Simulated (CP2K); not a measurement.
**r2SCAN/TZV2P-MOLOPT-SCAN-GTH (core potential) run of CSeO (carbonyl selenide)**

We compute a single-point energy of CSeO (carbonyl selenide). 

Program for the calculation: CP2K 2026.2.

1 further run of the same task is left out (set aside as unsound or not needed).

### 1 The system as given

CSeO: 3 atoms, total charge 0, spin state singlet. SMILES: `O=C=[Se]`. Geometry: relaxed at PBE0-D4/def2-TZVP.

Bond lengths: O1–C2 1.149 Å, C2–Se3 1.707 Å. Angles: O1–C2–Se3 180.0°.

### 2 A single-point energy at r2SCAN/TZV2P-MOLOPT-SCAN-GTH (core potential)

qs.inp reads:

```
&GLOBAL
 PROJECT qs
 RUN_TYPE ENERGY
 PRINT_LEVEL MEDIUM
&END GLOBAL

&FORCE_EVAL
 METHOD Quickstep
 &DFT
  BASIS_SET_FILE_NAME BASIS_MOLOPT_UZH
  POTENTIAL_FILE_NAME POTENTIAL_UZH
  CHARGE 0
  MULTIPLICITY 1
  &QS
   METHOD GPW
   EPS_DEFAULT 1.0E-10
  &END QS
  ! plane-wave cutoff in Ry
  &MGRID
   CUTOFF 550
   REL_CUTOFF 50
   NGRIDS 4
  &END MGRID
  &POISSON
   PERIODIC NONE
   POISSON_SOLVER MULTIPOLE
  &END POISSON
  &SCF
   SCF_GUESS ATOMIC
   EPS_SCF 1.0E-06
   MAX_SCF 150
   ADDED_MOS 10
   &DIAGONALIZATION
    ALGORITHM STANDARD
   &END DIAGONALIZATION
   &MIXING
    METHOD DIRECT_P_MIXING
    ALPHA 0.4
   &END MIXING
  &END SCF
  &XC
   &XC_FUNCTIONAL
    &MGGA_X_R2SCAN
    &END MGGA_X_R2SCAN
    &MGGA_C_R2SCAN
    &END MGGA_C_R2SCAN
   &END XC_FUNCTIONAL
  &END XC
  ! extra output
  &PRINT
   &MOMENTS
    PERIODIC F
    REFERENCE COM
    MAX_MOMENT 1
   &END MOMENTS
   &MO ON
    ENERGIES T
    OCCUPATION_NUMBERS T
    NDIGITS 6
    &EACH
     QS_SCF 0
    &END EACH
    ADD_LAST NUMERIC
   &END MO
   &HIRSHFELD OFF
   &END HIRSHFELD
  &END PRINT
 &END DFT
 ! structure
 &SUBSYS
  ! box in angstrom
  &CELL
   ABC [angstrom] 8.8 9.1 7.7
   PERIODIC NONE
  &END CELL
  &COORD
   O     -0.819960     0.994920    -0.346520
   C     -0.114120     0.138480    -0.048230
   Se     0.934090    -1.133390     0.394750
  &END COORD
  &TOPOLOGY
   &CENTER_COORDINATES
   &END CENTER_COORDINATES
  &END TOPOLOGY
  &KIND O
   BASIS_SET TZV2P-MOLOPT-SCAN-GTH-q6
   POTENTIAL GTH-SCAN-q6
  &END KIND
  &KIND C
   BASIS_SET TZV2P-MOLOPT-SCAN-GTH-q4
   POTENTIAL GTH-SCAN-q4
  &END KIND
  &KIND Se
   BASIS_SET TZV2P-MOLOPT-SCAN-GTH-q6
   POTENTIAL GTH-SCAN-q6
  &END KIND
 &END SUBSYS
&END FORCE_EVAL
```

On the command line:

```
$ OMP_NUM_THREADS=1 cp2k.psmp -i qs.inp > qs.out 2>&1
```

Q: Predict the results. Wanted: total energy; dipole moment; HOMO energy; LUMO energy; HOMO–LUMO gap.

Answer, from the run:

At r2SCAN/TZV2P-MOLOPT-SCAN-GTH (core potential):

```
     quantity         value
 total energy  -31.12867 Eh
dipole moment        0.81 D
  HOMO energy      -7.12 eV
  LUMO energy      -1.67 eV
HOMO–LUMO gap       5.45 eV
```

**Reading.** Experiment gives 0.75 D for the dipole moment (NIST CCCBDB), so the computed value is 0.06 D (8 %) too high.

**Sources of the measured values.**

From NIST CCCBDB, for the gas: dipole moment 0.75 D.

Timing: the CP2K run behind this (3 atoms in its input) took 25 s of wall time on one thread of Arm Neoverse V2. The host was shared with other jobs.
